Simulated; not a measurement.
# PC2: from a guess to a relaxed structure, part 4 of 4

The task: take a trial cell of PC2 to zero force and stress.

DFT PBE, scalar-relativistic, plane waves, PAW. Earlier steps stand in the parts before.

**7. A run with other settings**

The input, input.yaml:

```yaml
crystal:
  lattice:
    - [2.5734389739, 0.0, 0.0]
    - [0.0, 2.5734389739, 0.0]
    - [0.0, 0.0, 10.426425058]
  atoms:
    - { symbol: P, position: [0.0, 0.5, 0.67551597] }
    - { symbol: P, position: [0.5, 0.0, 0.32448403] }
    - { symbol: C, position: [0.0, 0.5, 0.3286830162] }
    - { symbol: C, position: [0.5, 0.0, 0.6713169838] }
    - { symbol: C, position: [0.0, 0.0, 0.0] }
    - { symbol: C, position: [0.5, 0.5, 0.0] }
basis:
  ecutwfc: 420
kpoints:
  mp_grid: { grid: [14, 14, 6] }
hamiltonian:
  xc: pbe
scf:
  occupations: { method: fermi_dirac, width: 1.0 }
  max_iter: 50
output:
  forces: true
  eigenvalues: true
  stress: true
```

The run is started by

```
> dft run input.yaml --threads 1 --pin off --max-ram 2560MiB --backend cpu --events-out ev --progress --plain --runs-dir out
```

Log, cut to the lines that bear on the results:

```text
Warning: RAYON_NUM_THREADS=1 ignored (pool sized by the plan → 1); use --threads N
band count auto-derived: 27 (N_el = 26.0; filled up to band 13; 19 by the electrons, moments and atoms)
[...]
Pseudopotentials: kind: paw
Pseudopotential: P, paw, valence charge 5, recommended cutoff 420 eV (normal), P.paw
Pseudopotential: C, paw, valence charge 4, recommended cutoff 420 eV (normal), C.paw
Functional definition: PBE
[...]
Crystal: 6 atoms, lattice volume = 69.050 Å³
[...]
  atom   3  C      0.00000000     0.00000000     0.01540248
  atom   4  C      0.00000000     0.00000000    -0.01540248
  atom   5  C      0.00000000     0.00000000     0.00000000
  atom   6  C      0.00000000     0.00000000    -0.00000000
[...]
--- Stress (GPa, compression-positive) ---
       10.278233       0.000000       0.000000
        0.000000      10.278233       0.000000
        0.000000       0.000000       0.739494
  P = ⅓ Tr σ = 7.0987 GPa (70.987 kbar)
--- Band table (eV; the first three rows and the last of 144) ---
[... band rows left out ...]
[...]
```

It took 15 s on 1 thread of Arm Neoverse V2, shared host; peak memory 0.45 GiB.

**8. A look at that input**

This run ends as converged. Convergence says nothing about whether the input makes sense.

In the input, scf.occupations.method is fermi_dirac; scf.occupations.width is 1.0. The width is far wider than usual, so occupations near the Fermi level are blurred and the entropy term grows. A Fermi-Dirac width of 1 eV is an electron temperature of 11600 K.

The way back: set scf.occupations.method to gaussian and scf.occupations.width to 0.1.

```csv
run,ending,energy change,pressure (GPa),gap (eV),force (eV/Å),cycles,time
step 6,converged,0,0.0,0.00,0.00,-,6 min
altered,converged,+16.6 meV/atom (σ→0),7.1,0.00,0.02,7,15 s
```

Changing the smearing moves the energy by +16.6 meV/atom (σ→0 values), and the pressure goes from 0.0 to 7.1 GPa.

**9. Relaxing again on a mesh for the new cell**

The input, input.yaml:

```yaml
crystal:
  lattice:
    - [2.5734389739, 0.0, 0.0]
    - [0.0, 2.5734389739, 0.0]
    - [0.0, 0.0, 10.426425058]
  atoms:
    - { symbol: P, position: [0.0, 0.5, 0.67551597] }
    - { symbol: P, position: [0.5, 0.0, 0.32448403] }
    - { symbol: C, position: [0.0, 0.5, 0.3286830162] }
    - { symbol: C, position: [0.5, 0.0, 0.6713169838] }
    - { symbol: C, position: [0.0, 0.0, 0.0] }
    - { symbol: C, position: [0.5, 0.5, 0.0] }
basis:
  ecutwfc: 420
kpoints:
  mp_grid: { grid: [14, 14, 4] }
hamiltonian:
  xc: pbe
scf:
  occupations: { method: gaussian, width: 0.1 }
output:
  forces: true
  stress: true
  eigenvalues: true
relax:
  adjacent_minimum: "off"
  f_tol: 0.01
  max_steps: 80
  cell: { stress_tol: 0.05 }
```

The run is started by

```
> dft run input.yaml --threads 1 --pin off --max-ram 2560MiB --backend cpu --events-out ev --progress --plain --runs-dir out
```

Log, cut to the lines that bear on the results:

```text
Warning: RAYON_NUM_THREADS=1 ignored (pool sized by the plan → 1); use --threads N
[...]
[... 4 set-up lines as earlier in the session ...]
[...]
Crystal: 6 atoms, lattice volume = 69.050 Å³
[...]
  cell:  # Å, volume = 69.0499 Å³
    - [2.5734389739, 0.0, 0.0]
    - [0.0, 2.5734389739, 0.0]
    - [0.0, 0.0, 10.426425058]
  atoms:
    - { symbol: P, position: [0.0, 0.5, 0.67551597] }
    - { symbol: P, position: [0.5, 0.0, 0.32448403] }
    - { symbol: C, position: [0.0, 0.5, 0.3286830162] }
    - { symbol: C, position: [0.5, 0.0, 0.6713169838] }
    - { symbol: C, position: [0.0, 0.0, 0.0] }
    - { symbol: C, position: [0.5, 0.5, 0.0] }
```

Run time: 22 s. Hardware: 1 thread of Arm Neoverse V2, shared host; peak memory 0.4 GiB.

The steps of the relaxation:

| step | E - E(step 1) (eV/cell) | largest force component (eV/Å) | pressure (GPa) | volume (Å³) |
| --- | --- | --- | --- | --- |
| 1 | 0.0000 | 0.0001 | 0.01 | 69.05 |
| 2 | 0.0000 | 0.0001 | 0.01 | 69.05 |

Step 1 is the start. Step 2 repeats the geometry before it on a plane-wave basis chosen anew for that cell, so its energy need not be comparable with the rows above.

|  | before | after | change |
| --- | --- | --- | --- |
| a (Å) | 2.573 | 2.573 | 0.0 % |
| b (Å) | 2.573 | 2.573 | 0.0 % |
| c (Å) | 10.426 | 10.426 | 0.0 % |
| volume (Å³/atom) | 11.51 | 11.51 | 0.0 % |
| shortest distance (Å) | 1.820 | 1.820 | 0.0 % |
| space group (0.01 Å) | P4/nmm | P4/nmm | same |

Forces and stress were held to the start's 16 operations: a distortion of lower symmetry was not tested.

**10. Variant: occupations.method tetrahedron_uncorrected, width left out**

Edit input.yaml of step 9 so:

```diff
@@ -19,11 +19,6 @@
 scf:
-  occupations: { method: gaussian, width: 0.1 }
+  occupations: { method: tetrahedron_uncorrected }
 output:
   forces: true
+  eigenvalues: true
   stress: true
-  eigenvalues: true
-relax:
-  adjacent_minimum: "off"
-  f_tol: 0.01
-  max_steps: 80
-  cell: { stress_tol: 0.05 }
```

The run is started by

```
> dft run input.yaml --threads 1 --pin off --max-ram 2560MiB --backend cpu --events-out ev --progress --plain --runs-dir out
```

Log, cut to the lines that bear on the results:

```text
Warning: RAYON_NUM_THREADS=1 ignored (pool sized by the plan → 1); use --threads N
[...]
[... 4 set-up lines as earlier in the session ...]
[...]
Crystal: 6 atoms, lattice volume = 69.050 Å³
[...]
  atom   6  C      0.00000000     0.00000000    -0.00000000
[...]
--- Stress (GPa, compression-positive) ---
        1.018374       0.000000       0.000000
        0.000000       1.018374       0.000000
        0.000000       0.000000      -0.089336
  P = ⅓ Tr σ = 0.6491 GPa (6.491 kbar)
--- Band table (eV; the first three rows and the last of 108) ---
  k-point 0: bands = ["-11.3011", "-11.1731", "-8.5093", "-0.0073", "0.6476", "3.0683", "4.1604", "4.1604", "4.1986", "4.1986", "5.2947", "5.2947", "9.2701", "9.9434", "10.7157", "12.4114", "12.4838", "13.0917", "13.6305"]
[...]
```

It took 9.2 s on 1 thread of Arm Neoverse V2, shared host; peak memory 0.37 GiB.

```csv
run,ending,energy change,pressure (GPa),gap (eV),force (eV/Å),cycles,time
step 9,converged,0,0.0,0.00,0.00,-,22 s
variant,converged,+30.7 meV/atom (σ→0),0.6,0.00,0.03,9,9.2 s
```

Changing the smearing moves the energy by +30.7 meV/atom (σ→0 values), and the pressure goes from 0.0 to 0.6 GPa and the largest force goes from 0.00 to 0.03 eV/Å.

**11. Summary of results**

The summary covers parts 1 to 4. Changes of volume or cell count from the first structure of part 1.

| quantity | value |
| --- | --- |
| symmetry at the end (tolerance 0.05 Å) | space group P4/nmm (No. 129) |
| conventional cell | a = 2.573 Å, b = 2.573 Å, c = 10.426 Å, α = 90.00°, β = 90.00°, γ = 90.00° |
| volume | 11.51 Å³/atom |
| energy over the elements, black P | +1.93 eV/atom |
| gap on the mesh | none (metal) |

**Reading.** The space group P4/nmm (No. 129) is kept, and the volume per atom shrinks by 14.8 % from the first guess. The formation energy is positive, so the separate elements lie lower. No finished test with a distortion of lower symmetry is shown, so the end may be a saddle point. Layers here are held mostly by dispersion, which this level lacks, so their spacing and the stiffness across them are unreliable there. Other magnetic orders were not searched.
